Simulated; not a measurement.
# BGeH5 (triplet): trial inputs and their diagnosis, part 2 of 2

Gaussian basis; the settings change from run to run. The steps go on from the part before.

## 3. Input 2

File in.yaml:

```yaml
crystal:
  periodic: [false, false, false]
  atoms:
    - {symbol: Ge, position_ang: [0.000000, 0.001602, 0.553714]}
    - {symbol: B, position_ang: [0.000000, 0.014194, -3.334334]}
    - {symbol: H, position_ang: [0.000000, 2.638586, 1.775866]}
    - {symbol: H, position_ang: [2.336057, -1.439426, 1.533231]}
    - {symbol: H, position_ang: [-2.336057, -1.439426, 1.533231]}
    - {symbol: H, position_ang: [0.000000, 1.923599, -4.537368]}
    - {symbol: H, position_ang: [0.000000, -1.951085, -4.446349]}
basis:
  gaussian: {orbitals: STO-3G, fitting: {mean_field: def2-universal-jkfit}}
magnetization: {spin_polarized: false, initial_magnetization: 2}
correlation: {method: fic_mrcisd_q, electrons: outside_noble_gas, active_space: {window: {electrons: 8, orbitals: 6}, states: [{multiplicity: 3, weights: [0.5, 0.5]}], root: 1}}
accuracy: high
scf: {lower_state_search: full}
```

Started as:

```sh
> dft run in.yaml --threads 1 --pin off --events-out ev --progress --plain --max-ram 2393MiB
```

Log:

```text
Functional definition: HF
  name "HF"
  cite "Fock, Z. Phys. 61, 126 (1930) doi:10.1007/BF01340294"
  parent pbe
  exchange = exact_x
  correlation = 0
431 factors; integrals over basis functions are off by at most 1.6e-2 eV
mean field evaluation 1: about -56528.8187 eV, gradient 2.3e1 eV
mean field evaluation 2: about -56519.3128 eV, gradient 4.4e1 eV
mean field evaluation 4: about -56537.3516 eV, gradient 1.9e0 eV
mean field evaluation 8: about -56537.4749 eV, gradient 5.9e-1 eV
mean field evaluation 16: about -56540.8149 eV, gradient 3.2e-2 eV
mean field evaluation 32: about -56534.5611 eV, gradient 1.5e1 eV
mean field evaluation 64: about -56540.7646 eV, gradient 1.6e0 eV
mean field evaluation 96: about -56532.8713 eV, gradient 6.6e0 eV
mean field evaluation 128: about -56537.4657 eV, gradient 1.7e-4 eV
mean field evaluation 160: about -56502.8755 eV, gradient 1.4e1 eV
mean field evaluation 192: about -56511.8134 eV, gradient 2.3e1 eV
mean field evaluation 224: about -56512.4442 eV, gradient 1.7e1 eV
mean field -56540.81488596 eV, -2077.8366223184 hartree, gradient 1.4e-8 eV, S^2 2.000000; 12 other end points of the search recorded, 0 dependent functions left out
reference -56540.81488596 eV, -2077.8366223184 hartree; 22, 20 occupied and 6, 8 virtual orbitals, 431 factors
state -56544.84775212 eV, -2077.9848274160 hartree
state -56544.83930795 eV, -2077.9845170985 hartree
contracted CI cycle   1: correlation 0.00000000 eV, 0.0000000000 hartree, residual 8.17e0 eV
contracted CI cycle   2: correlation -3.56764197 eV, -0.1311084242 hartree, residual 2.36e0 eV
contracted CI cycle   3: correlation -3.88669489 eV, -0.1428334027 hartree, residual 9.69e-1 eV
contracted CI cycle   4: correlation -3.93103782 eV, -0.1444629754 hartree, residual 4.37e-1 eV
contracted CI cycle   5: correlation -3.94137490 eV, -0.1448428559 hartree, residual 2.77e-1 eV
contracted CI cycle   6: correlation -3.94642351 eV, -0.1450283888 hartree, residual 1.71e-1 eV
contracted CI cycle   7: correlation -3.94811178 eV, -0.1450904316 hartree, residual 1.00e-1 eV
contracted CI cycle   8: correlation -3.94860210 eV, -0.1451084506 hartree, residual 4.95e-2 eV
contracted CI cycle   9: correlation -3.94871919 eV, -0.1451127536 hartree, residual 2.53e-2 eV
contracted CI cycle  10: correlation -3.94875117 eV, -0.1451139289 hartree, residual 1.40e-2 eV
contracted CI cycle  11: correlation -3.94876180 eV, -0.1451143195 hartree, residual 8.52e-3 eV
contracted CI cycle  12: correlation -3.94876762 eV, -0.1451145335 hartree, residual 6.77e-3 eV
contracted CI cycle  13: correlation -3.94877020 eV, -0.1451146282 hartree, residual 4.04e-3 eV
contracted CI cycle  14: correlation -3.94877118 eV, -0.1451146644 hartree, residual 2.58e-3 eV
contracted CI cycle  15: correlation -3.94877181 eV, -0.1451146875 hartree, residual 2.51e-3 eV
contracted CI cycle  16: correlation -3.94877221 eV, -0.1451147021 hartree, residual 1.56e-3 eV
contracted CI cycle  17: correlation -3.94877236 eV, -0.1451147078 hartree, residual 1.22e-3 eV
contracted CI cycle  18: correlation -3.94877251 eV, -0.1451147130 hartree, residual 1.34e-3 eV
contracted CI cycle  19: correlation -3.94877265 eV, -0.1451147184 hartree, residual 1.12e-3 eV
contracted CI cycle  20: correlation -3.94877273 eV, -0.1451147213 hartree, residual 7.02e-4 eV
contracted CI cycle  21: correlation -3.94877276 eV, -0.1451147223 hartree, residual 4.32e-4 eV
contracted CI cycle  22: correlation -3.94877277 eV, -0.1451147227 hartree, residual 2.31e-4 eV
contracted CI cycle  23: correlation -3.94877277 eV, -0.1451147228 hartree, residual 1.21e-4 eV
contracted CI cycle  24: correlation -3.94877277 eV, -0.1451147228 hartree, residual 8.18e-5 eV
contracted CI cycle  25: correlation -3.94877277 eV, -0.1451147228 hartree, residual 6.29e-5 eV
contracted CI cycle  26: correlation -3.94877277 eV, -0.1451147228 hartree, residual 3.73e-5 eV
contracted CI cycle  27: correlation -3.94877277 eV, -0.1451147228 hartree, residual 1.78e-5 eV
contracted CI cycle  28: correlation -3.94877277 eV, -0.1451147229 hartree, residual 9.80e-6 eV
contracted CI cycle  29: correlation -3.94877277 eV, -0.1451147229 hartree, residual 7.50e-6 eV
contracted CI cycle  30: correlation -3.94877277 eV, -0.1451147229 hartree, residual 4.65e-6 eV
contracted CI cycle  31: correlation -3.94877277 eV, -0.1451147229 hartree, residual 2.13e-6 eV
state -56544.84775212 eV, -2077.9848274160 hartree; corrected -56550.00109414 eV, -2078.1742092423 hartree
contracted CI cycle   1: correlation 0.00000000 eV, 0.0000000000 hartree, residual 8.16e0 eV
contracted CI cycle   2: correlation -3.55451543 eV, -0.1306260327 hartree, residual 2.35e0 eV
contracted CI cycle   3: correlation -3.87078975 eV, -0.1422488997 hartree, residual 9.64e-1 eV
contracted CI cycle   4: correlation -3.91409804 eV, -0.1438404500 hartree, residual 4.29e-1 eV
contracted CI cycle   5: correlation -3.92384532 eV, -0.1441986558 hartree, residual 2.67e-1 eV
contracted CI cycle   6: correlation -3.92857028 eV, -0.1443722949 hartree, residual 1.67e-1 eV
contracted CI cycle   7: correlation -3.93020325 eV, -0.1444323054 hartree, residual 9.90e-2 eV
contracted CI cycle   8: correlation -3.93068496 eV, -0.1444500081 hartree, residual 4.88e-2 eV
contracted CI cycle   9: correlation -3.93079705 eV, -0.1444541273 hartree, residual 2.44e-2 eV
contracted CI cycle  10: correlation -3.93082639 eV, -0.1444552054 hartree, residual 1.34e-2 eV
contracted CI cycle  11: correlation -3.93083666 eV, -0.1444555828 hartree, residual 9.03e-3 eV
contracted CI cycle  12: correlation -3.93084521 eV, -0.1444558971 hartree, residual 9.74e-3 eV
contracted CI cycle  13: correlation -3.93085257 eV, -0.1444561674 hartree, residual 8.10e-3 eV
contracted CI cycle  14: correlation -3.93085784 eV, -0.1444563610 hartree, residual 6.73e-3 eV
contracted CI cycle  15: correlation -3.93086261 eV, -0.1444565365 hartree, residual 6.51e-3 eV
contracted CI cycle  16: correlation -3.93086493 eV, -0.1444566218 hartree, residual 3.17e-3 eV
contracted CI cycle  17: correlation -3.93086543 eV, -0.1444566403 hartree, residual 1.66e-3 eV
contracted CI cycle  18: correlation -3.93086561 eV, -0.1444566466 hartree, residual 1.14e-3 eV
contracted CI cycle  19: correlation -3.93086569 eV, -0.1444566497 hartree, residual 7.55e-4 eV
contracted CI cycle  20: correlation -3.93086572 eV, -0.1444566509 hartree, residual 4.57e-4 eV
contracted CI cycle  21: correlation -3.93086574 eV, -0.1444566514 hartree, residual 3.01e-4 eV
contracted CI cycle  22: correlation -3.93086574 eV, -0.1444566516 hartree, residual 1.71e-4 eV
contracted CI cycle  23: correlation -3.93086574 eV, -0.1444566516 hartree, residual 8.09e-5 eV
contracted CI cycle  24: correlation -3.93086574 eV, -0.1444566517 hartree, residual 4.42e-5 eV
contracted CI cycle  25: correlation -3.93086574 eV, -0.1444566517 hartree, residual 3.35e-5 eV
contracted CI cycle  26: correlation -3.93086574 eV, -0.1444566517 hartree, residual 2.44e-5 eV
contracted CI cycle  27: correlation -3.93086574 eV, -0.1444566517 hartree, residual 1.31e-5 eV
contracted CI cycle  28: correlation -3.93086574 eV, -0.1444566517 hartree, residual 6.66e-6 eV
contracted CI cycle  29: correlation -3.93086574 eV, -0.1444566517 hartree, residual 5.07e-6 eV
contracted CI cycle  30: correlation -3.93086574 eV, -0.1444566517 hartree, residual 3.35e-6 eV
contracted CI cycle  31: correlation -3.93086574 eV, -0.1444566517 hartree, residual 1.45e-6 eV
state -56544.83930795 eV, -2077.9845170985 hartree; corrected -56549.93548747 eV, -2078.1717982417 hartree
state -56544.84558151 eV, -2077.9847476475 hartree
state -56544.83900358 eV, -2077.9845059131 hartree
contracted CI cycle   1: correlation 0.00000000 eV, 0.0000000000 hartree, residual 8.17e0 eV
contracted CI cycle   2: correlation -3.55803824 eV, -0.1307554937 hartree, residual 2.37e0 eV
contracted CI cycle   3: correlation -3.88262027 eV, -0.1426836633 hartree, residual 9.86e-1 eV
contracted CI cycle   4: correlation -3.92781031 eV, -0.1443443665 hartree, residual 4.40e-1 eV
contracted CI cycle   5: correlation -3.93809354 eV, -0.1447222684 hartree, residual 2.72e-1 eV
contracted CI cycle   6: correlation -3.94299680 eV, -0.1449024598 hartree, residual 1.70e-1 eV
contracted CI cycle   7: correlation -3.94468661 eV, -0.1449645592 hartree, residual 9.91e-2 eV
contracted CI cycle   8: correlation -3.94517629 eV, -0.1449825545 hartree, residual 4.77e-2 eV
contracted CI cycle   9: correlation -3.94528816 eV, -0.1449866656 hartree, residual 2.32e-2 eV
contracted CI cycle  10: correlation -3.94531599 eV, -0.1449876884 hartree, residual 1.28e-2 eV
contracted CI cycle  11: correlation -3.94532443 eV, -0.1449879987 hartree, residual 7.97e-3 eV
contracted CI cycle  12: correlation -3.94532923 eV, -0.1449881750 hartree, residual 6.35e-3 eV
contracted CI cycle  13: correlation -3.94533141 eV, -0.1449882550 hartree, residual 3.69e-3 eV
contracted CI cycle  14: correlation -3.94533214 eV, -0.1449882818 hartree, residual 2.00e-3 eV
contracted CI cycle  15: correlation -3.94533246 eV, -0.1449882938 hartree, residual 1.71e-3 eV
contracted CI cycle  16: correlation -3.94533264 eV, -0.1449883002 hartree, residual 9.43e-4 eV
contracted CI cycle  17: correlation -3.94533268 eV, -0.1449883017 hartree, residual 4.28e-4 eV
contracted CI cycle  18: correlation -3.94533269 eV, -0.1449883020 hartree, residual 2.54e-4 eV
contracted CI cycle  19: correlation -3.94533269 eV, -0.1449883022 hartree, residual 2.15e-4 eV
contracted CI cycle  20: correlation -3.94533270 eV, -0.1449883024 hartree, residual 2.09e-4 eV
contracted CI cycle  21: correlation -3.94533270 eV, -0.1449883025 hartree, residual 1.85e-4 eV
contracted CI cycle  22: correlation -3.94533270 eV, -0.1449883026 hartree, residual 1.54e-4 eV
contracted CI cycle  23: correlation -3.94533270 eV, -0.1449883026 hartree, residual 1.04e-4 eV
contracted CI cycle  24: correlation -3.94533270 eV, -0.1449883027 hartree, residual 7.19e-5 eV
contracted CI cycle  25: correlation -3.94533271 eV, -0.1449883027 hartree, residual 5.71e-5 eV
contracted CI cycle  26: correlation -3.94533271 eV, -0.1449883027 hartree, residual 3.69e-5 eV
contracted CI cycle  27: correlation -3.94533271 eV, -0.1449883027 hartree, residual 1.80e-5 eV
contracted CI cycle  28: correlation -3.94533271 eV, -0.1449883027 hartree, residual 8.98e-6 eV
contracted CI cycle  29: correlation -3.94533271 eV, -0.1449883027 hartree, residual 6.62e-6 eV
contracted CI cycle  30: correlation -3.94533271 eV, -0.1449883027 hartree, residual 4.19e-6 eV
contracted CI cycle  31: correlation -3.94533271 eV, -0.1449883027 hartree, residual 1.91e-6 eV
state -56544.84558151 eV, -2077.9847476475 hartree; corrected -56549.98653785 eV, -2078.1736743083 hartree
contracted CI cycle   1: correlation 0.00000000 eV, 0.0000000000 hartree, residual 8.16e0 eV
contracted CI cycle   2: correlation -3.54785814 eV, -0.1303813820 hartree, residual 2.37e0 eV
contracted CI cycle   3: correlation -3.87053819 eV, -0.1422396548 hartree, residual 9.83e-1 eV
contracted CI cycle   4: correlation -3.91508894 eV, -0.1438768647 hartree, residual 4.36e-1 eV
contracted CI cycle   5: correlation -3.92502359 eV, -0.1442419563 hartree, residual 2.66e-1 eV
contracted CI cycle   6: correlation -3.92975000 eV, -0.1444156488 hartree, residual 1.68e-1 eV
contracted CI cycle   7: correlation -3.93141595 eV, -0.1444768713 hartree, residual 9.88e-2 eV
contracted CI cycle   8: correlation -3.93190414 eV, -0.1444948122 hartree, residual 4.74e-2 eV
contracted CI cycle   9: correlation -3.93201432 eV, -0.1444988611 hartree, residual 2.31e-2 eV
contracted CI cycle  10: correlation -3.93204218 eV, -0.1444998850 hartree, residual 1.34e-2 eV
contracted CI cycle  11: correlation -3.93205254 eV, -0.1445002658 hartree, residual 1.02e-2 eV
contracted CI cycle  12: correlation -3.93206330 eV, -0.1445006612 hartree, residual 1.14e-2 eV
contracted CI cycle  13: correlation -3.93207300 eV, -0.1445010174 hartree, residual 9.27e-3 eV
contracted CI cycle  14: correlation -3.93207938 eV, -0.1445012520 hartree, residual 7.23e-3 eV
contracted CI cycle  15: correlation -3.93208471 eV, -0.1445014479 hartree, residual 7.00e-3 eV
contracted CI cycle  16: correlation -3.93208740 eV, -0.1445015467 hartree, residual 3.63e-3 eV
contracted CI cycle  17: correlation -3.93208802 eV, -0.1445015696 hartree, residual 1.91e-3 eV
contracted CI cycle  18: correlation -3.93208824 eV, -0.1445015776 hartree, residual 1.38e-3 eV
contracted CI cycle  19: correlation -3.93208837 eV, -0.1445015823 hartree, residual 1.02e-3 eV
contracted CI cycle  20: correlation -3.93208843 eV, -0.1445015846 hartree, residual 6.42e-4 eV
contracted CI cycle  21: correlation -3.93208845 eV, -0.1445015854 hartree, residual 3.82e-4 eV
contracted CI cycle  22: correlation -3.93208846 eV, -0.1445015858 hartree, residual 2.25e-4 eV
contracted CI cycle  23: correlation -3.93208847 eV, -0.1445015859 hartree, residual 1.19e-4 eV
contracted CI cycle  24: correlation -3.93208847 eV, -0.1445015859 hartree, residual 6.81e-5 eV
contracted CI cycle  25: correlation -3.93208847 eV, -0.1445015859 hartree, residual 4.99e-5 eV
contracted CI cycle  26: correlation -3.93208847 eV, -0.1445015859 hartree, residual 3.40e-5 eV
contracted CI cycle  27: correlation -3.93208847 eV, -0.1445015859 hartree, residual 1.72e-5 eV
contracted CI cycle  28: correlation -3.93208847 eV, -0.1445015859 hartree, residual 8.27e-6 eV
contracted CI cycle  29: correlation -3.93208847 eV, -0.1445015859 hartree, residual 5.86e-6 eV
contracted CI cycle  30: correlation -3.93208847 eV, -0.1445015859 hartree, residual 3.72e-6 eV
contracted CI cycle  31: correlation -3.93208847 eV, -0.1445015859 hartree, residual 1.66e-6 eV
state -56544.83900358 eV, -2077.9845059131 hartree; corrected -56549.93986200 eV, -2078.1719590026 hartree
state -56544.84775212 eV, -2077.9848274160 hartree; corrected -56550.00109414 eV, -2078.1742092423 hartree
state -56544.83930795 eV, -2077.9845170985 hartree; corrected -56549.93548747 eV, -2078.1717982417 hartree
state -56544.16214435 eV, -2077.9596317953 hartree
state -56543.73002338 eV, -2077.9437516424 hartree
contracted CI cycle   1: correlation 0.00000000 eV, 0.0000000000 hartree, residual 9.42e0 eV
contracted CI cycle   2: correlation -5.09248481 eV, -0.1871453651 hartree, residual 2.93e0 eV
contracted CI cycle   3: correlation -5.57398535 eV, -0.2048401835 hartree, residual 1.13e0 eV
contracted CI cycle   4: correlation -5.64506515 eV, -0.2074523180 hartree, residual 4.08e-1 eV
contracted CI cycle   5: correlation -5.65344743 eV, -0.2077603608 hartree, residual 1.43e-1 eV
contracted CI cycle   6: correlation -5.65428778 eV, -0.2077912433 hartree, residual 4.98e-2 eV
contracted CI cycle   7: correlation -5.65439810 eV, -0.2077952976 hartree, residual 2.11e-2 eV
contracted CI cycle   8: correlation -5.65442448 eV, -0.2077962670 hartree, residual 1.31e-2 eV
contracted CI cycle   9: correlation -5.65443471 eV, -0.2077966431 hartree, residual 6.39e-3 eV
contracted CI cycle  10: correlation -5.65443696 eV, -0.2077967256 hartree, residual 3.73e-3 eV
contracted CI cycle  11: correlation -5.65443805 eV, -0.2077967656 hartree, residual 2.50e-3 eV
contracted CI cycle  12: correlation -5.65443844 eV, -0.2077967801 hartree, residual 1.41e-3 eV
contracted CI cycle  13: correlation -5.65443860 eV, -0.2077967859 hartree, residual 1.29e-3 eV
contracted CI cycle  14: correlation -5.65443871 eV, -0.2077967899 hartree, residual 9.49e-4 eV
contracted CI cycle  15: correlation -5.65443877 eV, -0.2077967919 hartree, residual 4.77e-4 eV
contracted CI cycle  16: correlation -5.65443878 eV, -0.2077967924 hartree, residual 2.83e-4 eV
contracted CI cycle  17: correlation -5.65443878 eV, -0.2077967925 hartree, residual 1.54e-4 eV
contracted CI cycle  18: correlation -5.65443878 eV, -0.2077967926 hartree, residual 8.50e-5 eV
contracted CI cycle  19: correlation -5.65443878 eV, -0.2077967926 hartree, residual 5.65e-5 eV
contracted CI cycle  20: correlation -5.65443878 eV, -0.2077967926 hartree, residual 2.86e-5 eV
contracted CI cycle  21: correlation -5.65443878 eV, -0.2077967926 hartree, residual 1.22e-5 eV
contracted CI cycle  22: correlation -5.65443878 eV, -0.2077967926 hartree, residual 6.54e-6 eV
contracted CI cycle  23: correlation -5.65443878 eV, -0.2077967926 hartree, residual 3.90e-6 eV
contracted CI cycle  24: correlation -5.65443878 eV, -0.2077967926 hartree, residual 2.33e-6 eV
contracted CI cycle  25: correlation -5.65443878 eV, -0.2077967926 hartree, residual 1.04e-6 eV
contracted CI cycle  26: correlation -5.65443878 eV, -0.2077967926 hartree, residual 3.70e-7 eV
contracted CI cycle  27: correlation -5.65443878 eV, -0.2077967926 hartree, residual 1.80e-7 eV
state -56544.16214435 eV, -2077.9596317953 hartree; corrected -56552.33266638 eV, -2078.2598929415 hartree
contracted CI cycle   1: correlation 0.00000000 eV, 0.0000000000 hartree, residual 9.40e0 eV
contracted CI cycle   2: correlation -5.07785608 eV, -0.1866077690 hartree, residual 2.90e0 eV
contracted CI cycle   3: correlation -5.55934409 eV, -0.2043021269 hartree, residual 1.13e0 eV
contracted CI cycle   4: correlation -5.63252162 eV, -0.2069913517 hartree, residual 4.12e-1 eV
contracted CI cycle   5: correlation -5.64120568 eV, -0.2073104849 hartree, residual 1.54e-1 eV
contracted CI cycle   6: correlation -5.64226141 eV, -0.2073492824 hartree, residual 6.60e-2 eV
contracted CI cycle   7: correlation -5.64251826 eV, -0.2073587214 hartree, residual 3.33e-2 eV
contracted CI cycle   8: correlation -5.64260610 eV, -0.2073619493 hartree, residual 2.08e-2 eV
contracted CI cycle   9: correlation -5.64262742 eV, -0.2073627329 hartree, residual 1.01e-2 eV
contracted CI cycle  10: correlation -5.64263338 eV, -0.2073629521 hartree, residual 6.33e-3 eV
contracted CI cycle  11: correlation -5.64263642 eV, -0.2073630635 hartree, residual 3.68e-3 eV
contracted CI cycle  12: correlation -5.64263709 eV, -0.2073630883 hartree, residual 1.68e-3 eV
contracted CI cycle  13: correlation -5.64263728 eV, -0.2073630954 hartree, residual 1.16e-3 eV
contracted CI cycle  14: correlation -5.64263737 eV, -0.2073630988 hartree, residual 8.77e-4 eV
contracted CI cycle  15: correlation -5.64263743 eV, -0.2073631008 hartree, residual 6.03e-4 eV
contracted CI cycle  16: correlation -5.64263745 eV, -0.2073631016 hartree, residual 4.19e-4 eV
contracted CI cycle  17: correlation -5.64263746 eV, -0.2073631020 hartree, residual 2.30e-4 eV
contracted CI cycle  18: correlation -5.64263746 eV, -0.2073631021 hartree, residual 1.46e-4 eV
contracted CI cycle  19: correlation -5.64263747 eV, -0.2073631022 hartree, residual 1.11e-4 eV
contracted CI cycle  20: correlation -5.64263747 eV, -0.2073631022 hartree, residual 5.10e-5 eV
contracted CI cycle  21: correlation -5.64263747 eV, -0.2073631022 hartree, residual 1.92e-5 eV
contracted CI cycle  22: correlation -5.64263747 eV, -0.2073631022 hartree, residual 8.67e-6 eV
contracted CI cycle  23: correlation -5.64263747 eV, -0.2073631022 hartree, residual 4.65e-6 eV
contracted CI cycle  24: correlation -5.64263747 eV, -0.2073631022 hartree, residual 3.42e-6 eV
contracted CI cycle  25: correlation -5.64263747 eV, -0.2073631022 hartree, residual 2.04e-6 eV
contracted CI cycle  26: correlation -5.64263747 eV, -0.2073631022 hartree, residual 1.01e-6 eV
contracted CI cycle  27: correlation -5.64263747 eV, -0.2073631022 hartree, residual 6.38e-7 eV
contracted CI cycle  28: correlation -5.64263747 eV, -0.2073631022 hartree, residual 3.09e-7 eV
state -56543.73002338 eV, -2077.9437516424 hartree; corrected -56551.91620080 eV, -2078.2445881137 hartree
state -56544.16214435 eV, -2077.9596317953 hartree; corrected -56552.33266638 eV, -2078.2598929415 hartree
state -56543.73002338 eV, -2077.9437516424 hartree; corrected -56551.91620080 eV, -2078.2445881137 hartree
the orbitals are reached from a further start. From the first start the search ends at -56544.84352461 eV, -2077.9846720578 hartree
WARN: the results are in doubt because another end's mean lies 0.897 eV lower, and its corrected mean 2.156 eV higher
Total energy: -56551.91620080 eV, -2078.2445881137 hartree
In doubt: another end's mean lies 0.897 eV lower, and its corrected mean 2.156 eV higher
```

It took 8.5 s on 1 thread of Arm Neoverse V2, shared host.

Diagnosis: The run converged, which proves nothing about the input. The coordinates are scaled by the bohr-ångström factor. The shortest distance is 2.26 Å, against 1.19 Å in the geometry of step 1. Its energy belongs to another geometry. To mend it, restore the coordinates in ångström.

## 4. Summary

This closing draws on all 2 parts.

```csv
input,level,ended,cause,time
1,"MRCISD+Q(relaxed)(6,4)/STO-3G",refused,the number of unpaired electrons doesn't fit the electron count,0.03 s
2,"MRCISD+Q(8,6)/STO-3G",converged,the coordinates are scaled by the bohr-ångström factor,8.5 s
```

1 refused, 1 converged. The input that converges on a wrong geometry or spin is the dangerous one: no error points at it, so geometry and ⟨S²⟩ have to be checked.
